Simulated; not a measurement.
**SnBi3: convergence and cost**

The task here is to estimate one member of a computed series from the others.

Program: an electronic-structure code. Level of theory: DFT PBEsol, scalar-relativistic, plane waves, PAW for the base; runs at other levels say so in their headings and inputs. These are calculated values, not measurements.

1 further run of the same task is left out (set aside as unsound or not needed). Runs told in other sessions of the task aren't counted.

### The starting structure

It takes space group I4/mmm (No. 139, tetragonal). Conventional cell: a = 4.701 Å, b = 4.701 Å, c = 11.328 Å, α = 90.00°, β = 90.00°, γ = 90.00°. Sn (site symmetry 4/mmm) is surrounded by 12 Bi at 3.32 to 3.68 Å. Bi (site symmetry 4/mmm) has 4 Sn at 3.32 Å and 8 Bi at 3.68 Å in its first shell of neighbours. Bi (site symmetry -4m2) has 8 Bi at 3.32 to 3.68 Å and 4 Sn at 3.68 Å in its first shell of neighbours.

As a file:

```
CELL_PARAMETERS angstrom
-2.35058 2.35058 5.66404
2.35058 -2.35058 5.66404
2.35058 2.35058 -5.66404
ATOMIC_POSITIONS crystal
Sn 0.00000 0.00000 0.00000
Bi 0.50000 0.50000 0.00000
Bi 0.25000 0.75000 0.50000
Bi 0.75000 0.25000 0.50000
```

Source of the structure: the Materials Project (structure only). It is taken as it stands there.

### The base run, which the others are set against

The input, input.yaml:

```yaml
crystal:
  lattice:
    - [-2.350581, 2.350581, 5.664045]
    - [2.350581, -2.350581, 5.664045]
    - [2.350581, 2.350581, -5.664045]
  atoms:
    - { symbol: Sn, position: [0.0, 0.0, 0.0] }
    - { symbol: Bi, position: [0.5, 0.5, 0.0] }
    - { symbol: Bi, position: [0.25, 0.75, 0.5] }
    - { symbol: Bi, position: [0.75, 0.25, 0.5] }
basis:
  ecutwfc: 420
kpoints:
  mp_grid: { grid: [12, 12, 12] }
hamiltonian:
  xc: pbesol
scf:
  occupations: { method: gaussian, width: 0.1 }
output:
  forces: true
  stress: true
  eigenvalues: true
  populations: true
```


The first run:

The input, input.yaml:

```yaml
crystal:
  lattice:
    - [-2.350581, 2.350581, 5.664045]
    - [2.350581, -2.350581, 5.664045]
    - [2.350581, 2.350581, -5.664045]
  atoms:
    - { symbol: Sn, position: [0.0, 0.0, 0.0] }
    - { symbol: Bi, position: [0.5, 0.5, 0.0] }
    - { symbol: Bi, position: [0.25, 0.75, 0.5] }
    - { symbol: Bi, position: [0.75, 0.25, 0.5] }
basis:
  ecutwfc: 420
kpoints:
  mp_grid: { grid: [12, 12, 12] }
hamiltonian:
  xc: lda
scf:
  occupations: { method: gaussian, width: 0.1 }
output:
  forces: true
  stress: true
  eigenvalues: true
relax:
  adjacent_minimum: "off"
  f_tol: 0.01
  max_steps: 60
  cell: { stress_tol: 0.05 }
```

Command:

```console
> dft run input.yaml --threads 1 --pin off --max-ram 2560MiB --backend cpu --events-out ev --progress --plain --runs-dir out
```

Among the steps run: Relaxation, functional: LDA; Relaxing with functional PBEsol; Relaxing with functional PBE; Relaxation, functional: r2SCAN.

One table of the session follows, with a row left open; its other results are not shown here.

It belongs to the step «The sweep of the functional of a full relaxation side by side». 

```
functional  a (Å)   c (Å)  volume (Å³/atom)
       LDA  4.612  10.884             28.94
    PBEsol      ?       ?                 ?
       PBE  4.728  11.196             31.29
    r2SCAN  4.664  11.367             30.91
```

Estimate the missing values for PBEsol.

**Answer.** a (Å): 4.657; c (Å): 10.925; volume (Å³/atom): 29.62. In the column «a (Å)» it lies between LDA (4.612) and r2SCAN (4.664).

Wall-clock times with 4 atoms in the input, where recorded: PBEsol single point, 27 s; PBE cell relaxation, 3.5 min; PBEsol cell relaxation, 3.8 min; LDA cell relaxation, 4.3 min; r2SCAN cell relaxation, 8 min. They ran on one thread of Intel Xeon Platinum 8488C (Sapphire Rapids) or Intel Xeon at 2.7 GHz. Each time covers all that its run computed. The hosts were shared, so the times are rough. The program was a development build.
